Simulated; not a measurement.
# Ag: response to strain

Ag is deformed so: zz strain of +3 %. What stress and forces result, by LAPW, PAW and all-electron datasets made for the crystal?

Program: an electronic-structure code. Level of theory: DFT LDA, scalar-relativistic. These are calculated values, not measurements.

### 1 The system as given

It takes space group P6_3/mmc (No. 194, hexagonal). Conventional cell: a = 2.886 Å, b = 2.886 Å, c = 10.000 Å, α = 90.00°, β = 90.00°, γ = 120.00°. Around Ag (site symmetry -6m2) lie 12 Ag at 2.89 to 3.00 Å. Around Ag (site symmetry -3m) lie 12 Ag at 2.89 to 3.00 Å.

Structure file:

```cif
data_structure
_symmetry_space_group_name_H-M 'P6_3/mmc'
_symmetry_Int_Tables_number 194
_cell_length_a 2.8862
_cell_length_b 2.8862
_cell_length_c 10.0000
_cell_angle_alpha 90.000
_cell_angle_beta 90.000
_cell_angle_gamma 120.000
_cell_volume 72.14
loop_
_atom_site_label
_atom_site_type_symbol
_atom_site_symmetry_multiplicity
_atom_site_Wyckoff_symbol
_atom_site_fract_x
_atom_site_fract_y
_atom_site_fract_z
_atom_site_occupancy
Ag1 Ag 2 c 0.33333 0.66667 0.25000 1
Ag2 Ag 2 a 0.00000 0.00000 0.00000 1
```

The file gives the conventional cell by its symmetry; the runs use the cell typed in the input.

Atoms are numbered in the order of the input: Ag1, Ag2, Ag3, Ag4.

### 2 The deformed structure

Space group P6_3/mmc before, P6_3/mmc after.

### 3 Full-potential LAPW

Input file input.yaml:

```yaml
crystal:
  lattice:
    - [2.8861989086, 0.0, 0.0]
    - [-1.4430994543, 2.4995215753, 0.0]
    - [0.0, 0.0, 10.3]
  atoms:
    - { symbol: Ag, position: [0.3333333333, 0.6666666667, 0.25] }
    - { symbol: Ag, position: [0.6666666667, 0.3333333333, 0.75] }
    - { symbol: Ag, position: [0.0, 0.0, 0.0] }
    - { symbol: Ag, position: [0.0, 0.0, 0.5] }
kpoints:
  mp_grid: { grid: [14, 14, 4] }
  band_path:
    path:
      - [0.0, 0.0, 0.0]
      - [0.5, 0.0, 0.0]
      - [0.3333333333, 0.3333333333, 0.0]
      - [0.0, 0.0, 0.0]
      - [0.0, 0.0, 0.5]
      - [0.5, 0.0, 0.5]
      - [0.3333333333, 0.3333333333, 0.5]
      - [0.0, 0.0, 0.5]
      - [0.5, 0.0, 0.5]
    npoints: 5
scf:
  occupations: { method: fermi_dirac, width: 0.08 }
hamiltonian:
  xc: lda
  pseudopotentials: { kind: all_electron, lapw: { basis_error: 0.0005 } }
output:
  forces: true
  stress: true
  eigenvalues: true
```

Run with:

```sh
> dft run input.yaml --threads 1 --pin off --max-ram 6144MiB --backend cpu --events-out ev --progress --plain --runs-dir out
```

Log:

```text
LAPW: plane waves up to 8.241 Å⁻¹, error target 5.0e-4 eV per atom; small_component_spin mean_spin; Ag in spheres of 1.443 Å, 19 of its electrons in bands, Dirac shells []
Engine: dft
Pseudopotentials: kind: all_electron
Pseudopotential: Ag, LAPW, valence charge 19, Koelling and Harmon's equation, gaussian nucleus
Functional definition: SPW92
  exchange = slater_x
  correlation = pw_c
Crystal: 4 atoms, lattice volume = 74.305 Å³
Basis set: ecut = 258.7646101466465 eV, 687 PW (Γ), exchange–correlation at level 2
Bands: 46, of which v1, the nominal top of the filled ones, is band 38 counted from 1 (37 counted from 0)
Symmetry: 24 space group operations
Space group: P63/mmc (ITA 194), of the structure as read, at distance tolerance 4.2e-5 Å
k-points: 72 of 784
Non-local potential: Ag, projectors of the file, none
Initial density: superposition of atomic densities (chi_scale 0.1, normalization cell)
Initial wavefunctions: plane waves of lowest kinetic energy (no species holds an atomic orbital)
Functional: x = slater, c = lda
iter 1 solved again at ethr=2.93e-4 eV; its pass at ethr=1.00e-1 eV (dr2=2.23e-1 eV) is discarded
SCF iter   1: F=—  HF=-578096.690496 eV  |F-HF|=—  |Δ(HF+E_count)|=         —  Δρ=2.12e-2  dr2=2.25e-1  ethr=2.93e-4  ⟨swp⟩=3.0  Hψ=22525  notcnv=0
preconditioner: auto → Kerker (q_TF=auto, 2.739 Å⁻¹)  [metal: Δε(μ)=0.094 eV  Ē_g=10.094 eV  σ=0.080 eV  W_gap=0.27  n_scr=26 (ndim 8)  ℏωp=28.6 eV  f_vac=0.000  D(μ)=1.54/eV (n_scr^D=6)]
iter 2 solved again at ethr=7.35e-6 eV; its pass at ethr=2.93e-4 eV (dr2=5.59e-3 eV) is discarded
SCF iter   2: F=—  HF=-578095.875404 eV  |F-HF|=—  |Δ(HF+E_count)|=   8.15e-1  Δρ=2.67e-3  dr2=5.59e-3  ethr=7.35e-6  ⟨swp⟩=2.0  Hψ=18383  notcnv=0
SCF iter   3: F=—  HF=-578095.615764 eV  |F-HF|=—  |Δ(HF+E_count)|=   2.60e-1  Δρ=5.63e-3  dr2=2.13e-2  ethr=7.35e-6  ⟨swp⟩=3.0  Hψ=11295  notcnv=0
SCF iter   4: F=—  HF=-578095.604674 eV  |F-HF|=—  |Δ(HF+E_count)|=   1.11e-2  Δρ=2.46e-3  dr2=5.14e-3  ethr=7.35e-6  ⟨swp⟩=2.0  Hψ=9592  notcnv=0
SCF iter   5: F=—  HF=-578095.605325 eV  |F-HF|=—  |Δ(HF+E_count)|=   6.51e-4  Δρ=5.22e-4  dr2=2.19e-4  ethr=6.77e-6  ⟨swp⟩=2.0  Hψ=9591  notcnv=0
SCF iter   6: F=—  HF=-578095.605411 eV  |F-HF|=—  |Δ(HF+E_count)|=   8.55e-5  Δρ=2.44e-4  dr2=1.02e-4  ethr=2.88e-7  ⟨swp⟩=2.1  Hψ=9603  notcnv=0
SCF iter   7: F=—  HF=-578095.605218 eV  |F-HF|=—  |Δ(HF+E_count)|=   1.93e-4  Δρ=1.34e-4  dr2=8.07e-6  ethr=1.34e-7  ⟨swp⟩=2.0  Hψ=9593  notcnv=0
SCF iter   8: F=—  HF=-578095.605220 eV  |F-HF|=—  |Δ(HF+E_count)|=   1.88e-6  Δρ=2.14e-5  dr2=3.68e-7  ethr=1.06e-8  ⟨swp⟩=2.0  Hψ=9591  notcnv=0
SCF iter   9: F=-578095.605220 eV  HF=-578095.605220 eV  |F-HF|=2.26e-8  |Δ(HF+E_count)|=   2.99e-7  Δρ=5.25e-6  dr2=2.31e-8  ethr=4.85e-10  ⟨swp⟩=2.1  Hψ=9597  notcnv=0
SCF 1 converged in 9 iterations: F = -578095.605220 eV  dr2 = 2.31e-8
NSCF: frozen V_eff on 41 k-points
SCF converged after 9 iterations
Free energy (F): -578095.605220 eV
Harris-Foulkes:  -578095.605220 eV  (|F-HF|=2.26e-8)
Internal energy: -578095.579584 eV  (E = F + TS)
E sigma→0 (E₀):  -578095.592402 eV
Entropy (-TS):   -0.025636 eV (-6.409 meV/atom)
Fermi energy:    16.402635 eV
--- Per-component energies (eV) ---
  E_band       = -984.209637
  E_kinetic    = 604254.909778
  E_xc         = -15726.587199
  E_electrostatic = -1166623.902163  (all electrons and nuclei)
  E_smearing   = -0.025636  (= −TS)
  E_closure    = 0.000000  (closes the sum)
  E_atoms      = -578080.995476  (free atoms, spherical and without spin; not in F)
  Σ components = -578095.605220   (vs F -578095.605220, Δ=0.00e0)
  Basis errors (estimates in eV, not in F): energy 1.2e-4 per atom: plane waves 1.1e-4 (5.7e-5 summed), levels above the bands 1.5e-44, relativity 2.0e-9, radial functions 9.3e-6, core shells 5.0e-7; eigenvalues (radial functions only) 1.6e-6; not estimated: angular momenta, meshes, grids; target (lapw.basis_error) 5.0e-4; muffin-tin radii Ag 1.443 Å
--- Forces (eV/Å), atoms counted from 1 ---
  atom   1  Ag    -0.00000000    -0.00000000     0.00000000
  atom   2  Ag    -0.00000000     0.00000000     0.00000000
  atom   3  Ag     0.00000000     0.00000000     0.00000000
  atom   4  Ag     0.00000000     0.00000000     0.00000000
  max |Σ_I F_I| component: 2.02e-18 eV/Å
--- Stress (GPa, compression-positive) ---
      -10.964699       0.000000       0.000000
        0.000000     -10.964699       0.000000
        0.000000       0.000000     -15.751929
  P = ⅓ Tr σ = -12.5604 GPa (-125.604 kbar)
--- Band table (eV; the first three rows and the last of 72) ---
  k-point 0: bands = ["-75.1082", "-75.1056", "-75.1033", "-75.1008", "-38.6767", "-38.6350", "-38.6329", "-38.6009", "-38.6009", "-38.5968", "-38.5968", "-38.5946", "-38.5946", "-38.5910", "-38.5905", "-38.5905", "9.1471", "10.2289", "10.2301", "10.3958", "11.6249", "11.9617", "11.9617", "11.9952", "11.9952", "12.0420", "12.0441", "12.0664", "12.0664", "12.1057", "12.1057", "12.8565", "12.8565", "13.1096", "13.1096", "13.1877", "13.1877", "13.4640", "13.4640", "15.6570", "18.4089", "25.0899", "25.0935", "31.4150", "32.2530", "32.9771"]
  k-point 1: bands = ["-75.1079", "-75.1062", "-75.1027", "-75.1010", "-38.6734", "-38.6504", "-38.6175", "-38.6005", "-38.6005", "-38.5980", "-38.5980", "-38.5943", "-38.5935", "-38.5935", "-38.5909", "-38.5909", "9.2426", "9.8928", "10.3871", "10.4036", "11.6201", "11.7123", "11.9708", "11.9708", "11.9986", "11.9986", "12.0620", "12.0620", "12.0940", "12.0940", "12.7560", "12.8809", "12.8809", "13.0348", "13.0348", "13.2676", "13.2676", "13.4380", "13.4380", "14.9471", "19.3016", "22.9924", "27.2240", "30.8297", "32.3098", "32.6255"]
  k-point 2: bands = ["-75.1072", "-75.1072", "-75.1017", "-75.1017", "-38.6642", "-38.6642", "-38.6036", "-38.6036", "-38.5995", "-38.5995", "-38.5995", "-38.5995", "-38.5919", "-38.5919", "-38.5919", "-38.5919", "9.5130", "9.5130", "10.4152", "10.4152", "11.6249", "11.6249", "11.9907", "11.9907", "11.9907", "11.9907", "12.0702", "12.0702", "12.0702", "12.0702", "12.9458", "12.9458", "12.9458", "12.9458", "13.3666", "13.3666", "13.3666", "13.3666", "13.7847", "13.7847", "21.0177", "21.0177", "29.2447", "29.2447", "32.4411", "32.4411"]
  k-point 71: bands = ["-75.0924", "-75.0924", "-75.0901", "-75.0901", "-38.7006", "-38.7006", "-38.6934", "-38.6934", "-38.6807", "-38.6807", "-38.6722", "-38.6722", "-38.6164", "-38.6164", "-38.6113", "-38.6113", "11.1896", "11.1896", "11.4176", "11.4176", "11.5317", "11.5317", "11.7231", "11.7231", "12.0383", "12.0383", "12.0844", "12.0844", "12.4884", "12.4884", "12.7936", "12.7936", "13.3097", "13.3097", "13.4381", "13.4381", "19.5160", "19.5160", "19.7944", "19.7944", "21.4440", "21.4440", "22.5089", "22.5089", "23.2501", "23.2501"]
```

Run time: 74 s. Hardware: 1 thread of Arm Neoverse V2, shared host; peak memory 0.67 GiB.

Read from it: pressure -12.56 GPa; no gap.

### 4 PAW on the default files

Input file input.yaml:

```yaml
crystal:
  lattice:
    - [2.8861989086, 0.0, 0.0]
    - [-1.4430994543, 2.4995215753, 0.0]
    - [0.0, 0.0, 10.3]
  atoms:
    - { symbol: Ag, position: [0.3333333333, 0.6666666667, 0.25] }
    - { symbol: Ag, position: [0.6666666667, 0.3333333333, 0.75] }
    - { symbol: Ag, position: [0.0, 0.0, 0.0] }
    - { symbol: Ag, position: [0.0, 0.0, 0.5] }
kpoints:
  mp_grid: { grid: [14, 14, 4] }
scf:
  occupations: { method: fermi_dirac, width: 0.08 }
hamiltonian:
  xc: lda
  pseudopotentials: { kind: paw }
output:
  forces: true
  stress: true
  eigenvalues: true
  efg: { contact_densities: true }
  write_density: true
  write_potential: true
  elf: true
  volumetric_format: npy
```

Run with:

```sh
> dft run input.yaml --threads 1 --pin off --max-ram 6144MiB --backend cpu --events-out ev --progress --plain --runs-dir out
```

Log:

```text
Ag: output.efg is read without spin–orbit coupling, which moves field gradients at and beside such atoms by some per cent and up to a factor of two; PAW files take it under magnetization.noncollinear and magnetization.spin_orbit
[... 1 set-up line as earlier in the session ...]
Pseudopotentials: kind: paw
Pseudopotential: Ag, paw, valence charge 19, recommended cutoff 420 eV (normal)
[... 3 set-up lines as earlier in the session ...]
Crystal: 4 atoms, lattice volume = 74.305 Å³
Basis set: ecut = 420 eV, 1439 PW (Γ)
Bands: 46, of which v1, the nominal top of the filled ones, is band 38 counted from 1 (37 counted from 0)
[... 2 set-up lines as earlier in the session ...]
k-points: 72 of 784
Non-local potential: Ag, projectors of the file, l = 0: 3, l = 1: 2, l = 2: 2, l = 3: 1
PAW form: soft (Blöchl's): semilocal exchange-correlation on the pseudo side does not see the compensation charge
PAW frozen core: Ag, regenerated for the run's functional, and the local potential with it (the file was generated under x = pbe(κ = 0.804, μ = 0.2195149727645171), c = pbe(β = 0.06672455060314922))
PAW one-centre angular grid: Ag, 590 points (default); XC on 64 Gauss nodes
Initial density: superposition of atomic densities (neutral atoms: chi_scale 0, normalization atom), corrected by the library's trained network
Initial wavefunctions: pseudopotential atomic-orbital guess
[... 1 set-up line as earlier in the session ...]
SCF iter   1: F=—  HF=-29832.072040 eV  |F-HF|=—  |Δ(HF+E_count)|=         —  Δρ=1.38e-2  dr2=1.25e-1  ethr=1.77e-3  ⟨swp⟩=5.6  Hψ=10638  notcnv=0  defer=91
preconditioner: auto → Kerker (q_TF=auto, 2.739 Å⁻¹)  [metal: Δε(μ)=0.030 eV  Ē_g=10.502 eV  σ=0.080 eV  W_gap=0.09  n_scr=26 (ndim 8)  ℏωp=28.6 eV  f_vac=0.000  D(μ)=1.29/eV (n_scr^D=4)]
SCF iter   2: F=—  HF=-29832.039072 eV  |F-HF|=—  |Δ(HF+E_count)|=   3.30e-2  Δρ=4.14e-3  dr2=8.02e-3  ethr=1.65e-4  ⟨swp⟩=2.3  Hψ=5789  notcnv=0  defer=142
SCF iter   3: F=—  HF=-29832.036586 eV  |F-HF|=—  |Δ(HF+E_count)|=   2.49e-3  Δρ=1.69e-3  dr2=8.04e-4  ethr=1.06e-5  ⟨swp⟩=2.2  Hψ=4154  notcnv=0  defer=142
SCF iter   4: F=—  HF=-29832.036367 eV  |F-HF|=—  |Δ(HF+E_count)|=   2.19e-4  Δρ=1.80e-4  dr2=1.54e-5  ethr=1.06e-6  ⟨swp⟩=2.9  Hψ=6638  notcnv=0  defer=142
SCF iter   5: F=—  HF=-29832.036376 eV  |F-HF|=—  |Δ(HF+E_count)|=   9.36e-6  Δρ=3.51e-5  dr2=2.09e-6  ethr=2.03e-8  ⟨swp⟩=2.2  Hψ=4815  notcnv=0  defer=142
SCF iter   6: F=—  HF=-29832.036376 eV  |F-HF|=—  |Δ(HF+E_count)|=   4.12e-7  Δρ=2.09e-5  dr2=3.33e-7  ethr=2.75e-9  ⟨swp⟩=2.2  Hψ=4740  notcnv=0  defer=142
SCF iter   7: F=-29832.036376 eV  HF=-29832.036376 eV  |F-HF|=4.82e-8  |Δ(HF+E_count)|=   1.05e-7  Δρ=5.50e-6  dr2=5.70e-8  ethr=1.32e-10  ⟨swp⟩=11.9  Hψ=20214  notcnv=0
SCF 1 converged in 7 iterations: F = -29832.036376 eV  dr2 = 5.70e-8
SCF converged after 7 iterations
Free energy (F): -29832.036376 eV
Harris-Foulkes:  -29832.036376 eV  (|F-HF|=4.82e-8)
Internal energy: -29832.010782 eV  (E = F + TS)
E sigma→0 (E₀):  -29832.023579 eV
Entropy (-TS):   -0.025594 eV (-6.399 meV/atom)
Fermi energy:    15.077978 eV
--- Per-component energies (eV) ---
  E_band       = -1085.491224
  E_kinetic    = 2105.462985
  E_local      = -9349.406988  (includes V_loc(G=0)·N_el)
  E_nonlocal   = 347.101348
  E_hartree    = 4200.017327
  E_xc         = -731.820672
  E_vxc        = -934.609792  (∫ρ·V_xc dr)
  E_paw        = -15081.882375  (= ΣΔE_a)
  E_vpaw       = -1654.060067  (= ΣTr[D̂ρ^β])
  E_aug_tail   = 0.001034  (compensation charges beyond the density's cutoff)
  E_ewald      = -11324.382670
  E_core_change = 2.899230  (= ΣΔE_core)
  E_smearing   = -0.025594  (= −TS)
  E_closure    = -0.000000  (closes the sum)
  Σ components = -29832.036376   (vs F -29832.036376, Δ=0.00e0)
--- Forces (eV/Å), atoms counted from 1 ---
  atom   1  Ag     0.00000000    -0.00000000     0.00000000
  atom   2  Ag     0.00000000     0.00000000     0.00000000
  atom   3  Ag     0.00000000    -0.00000000    -0.00000000
  atom   4  Ag     0.00000000     0.00000000     0.00000000
  max |Σ_I F_I| component: 3.16e-30 eV/Å
--- Stress (GPa, compression-positive) ---
      -10.956944       0.000000       0.000000
       -0.000000     -10.956944       0.000000
        0.000000       0.000000     -15.748458
  P = ⅓ Tr σ = -12.5541 GPa (-125.541 kbar)
--- PAW observables at the nuclei: V_zz in 10²¹ V/m², potentials from the cell's mean, atoms counted from 1 ---
  atom   1  Ag V_zz =    +0.832540   η = 0.0000   by run symmetry: allowed
            electrostatic potential = -7481.066930 V   contact ρ = 944546.681257 e/Å³
  atom   2  Ag V_zz =    +0.832540   η = 0.0000   by run symmetry: allowed
            electrostatic potential = -7481.066930 V   contact ρ = 944546.681257 e/Å³
  atom   3  Ag V_zz =    +0.778568   η = 0.0000   by run symmetry: allowed
            electrostatic potential = -7481.063326 V   contact ρ = 944546.744273 e/Å³
  atom   4  Ag V_zz =    +0.778568   η = 0.0000   by run symmetry: allowed
            electrostatic potential = -7481.063326 V   contact ρ = 944546.744273 e/Å³
--- Band table (eV; the first three rows and the last of 72) ---
  k-point 0: bands = ["-76.4586", "-76.4561", "-76.4541", "-76.4515", "-40.0191", "-39.9774", "-39.9756", "-39.9458", "-39.9458", "-39.9417", "-39.9417", "-39.9397", "-39.9397", "-39.9355", "-39.9355", "-39.9337", "7.8233", "8.9062", "8.9072", "9.0744", "10.3032", "10.6381", "10.6381", "10.6718", "10.6718", "10.7194", "10.7217", "10.7426", "10.7426", "10.7821", "10.7821", "11.5332", "11.5332", "11.7859", "11.7859", "11.8640", "11.8640", "12.1398", "12.1398", "14.3346", "17.0825", "23.7678", "23.7714", "30.1021", "30.9365", "31.6630"]
  k-point 1: bands = ["-76.4584", "-76.4567", "-76.4534", "-76.4518", "-40.0159", "-39.9929", "-39.9601", "-39.9454", "-39.9454", "-39.9428", "-39.9428", "-39.9385", "-39.9385", "-39.9370", "-39.9359", "-39.9359", "7.9188", "8.5693", "9.0650", "9.0821", "10.2984", "10.3904", "10.6472", "10.6472", "10.6751", "10.6751", "10.7382", "10.7382", "10.7704", "10.7704", "11.4329", "11.5576", "11.5576", "11.7112", "11.7112", "11.9438", "11.9438", "12.1139", "12.1139", "13.6241", "17.9762", "21.6689", "25.9037", "29.5150", "30.9928", "31.3086"]
  k-point 2: bands = ["-76.4577", "-76.4577", "-76.4525", "-76.4525", "-40.0067", "-40.0067", "-39.9463", "-39.9463", "-39.9444", "-39.9444", "-39.9444", "-39.9444", "-39.9370", "-39.9370", "-39.9370", "-39.9370", "8.1893", "8.1893", "9.0935", "9.0935", "10.3032", "10.3032", "10.6671", "10.6671", "10.6671", "10.6671", "10.7466", "10.7466", "10.7466", "10.7466", "11.6224", "11.6224", "11.6224", "11.6224", "12.0426", "12.0426", "12.0426", "12.0426", "12.4614", "12.4614", "19.6932", "19.6932", "27.9269", "27.9269", "31.1238", "31.1238"]
  k-point 71: bands = ["-76.4431", "-76.4431", "-76.4411", "-76.4411", "-40.0451", "-40.0451", "-40.0380", "-40.0380", "-40.0253", "-40.0253", "-40.0169", "-40.0169", "-39.9591", "-39.9591", "-39.9540", "-39.9540", "9.8683", "9.8683", "10.0956", "10.0956", "10.2091", "10.2091", "10.4007", "10.4007", "10.7153", "10.7153", "10.7615", "10.7615", "11.1649", "11.1649", "11.4702", "11.4702", "11.9859", "11.9859", "12.1140", "12.1140", "18.1918", "18.1918", "18.4700", "18.4700", "20.1208", "20.1208", "21.1856", "21.1856", "21.9264", "21.9264"]
```

It took 13 s on 1 thread of Arm Neoverse V2, shared host; peak memory 0.45 GiB.

Read from it: pressure -12.55 GPa; no gap; Vzz Ag1 0.83 (η = 0.00), Ag3 0.78 (η = 0.00) (10²¹ V/m²).

Density in a lattice plane of the grid's cell (edges 2.89 and 10.30 Å, at 0.000 of the third edge), which holds Ag.

Ten even steps from '0' (0.12 e/Å³) to '9' (21.16 e/Å³):
```
310001
000000
000000
000000
000000
000000
000000
000000
310001
940004
310001
000000
000000
000000
000000
000000
000000
000000
310001
940004
```
Columns run along the first of these edges and rows up along the second, over one cell in 6 and 20 even steps from the bottom left corner. Atoms in the plane (fractional): Ag at (0.00, 0.00), Ag at (0.00, 0.50).

ELF in the same plane.

Ten even steps from ' ' (0.16) to '@' (0.87):
```
**==      ==
..          
            
      ..    
    ..--..  
      ..    
            
..          
**==      ==
@@**..  ..**
**==      ==
..          
            
      ..    
    ..--..  
      ..    
            
..          
**==      ==
@@**..  ..**
```
Columns run along the first of these edges and rows up along the second, over one cell in 6 and 20 even steps from the bottom left corner. Atoms in the plane (fractional): Ag at (0.00, 0.00), Ag at (0.00, 0.50).

Both are smooth fields of the valence electrons: close to the nuclei they are not physical.

(Part 1 of 2 ends here.)
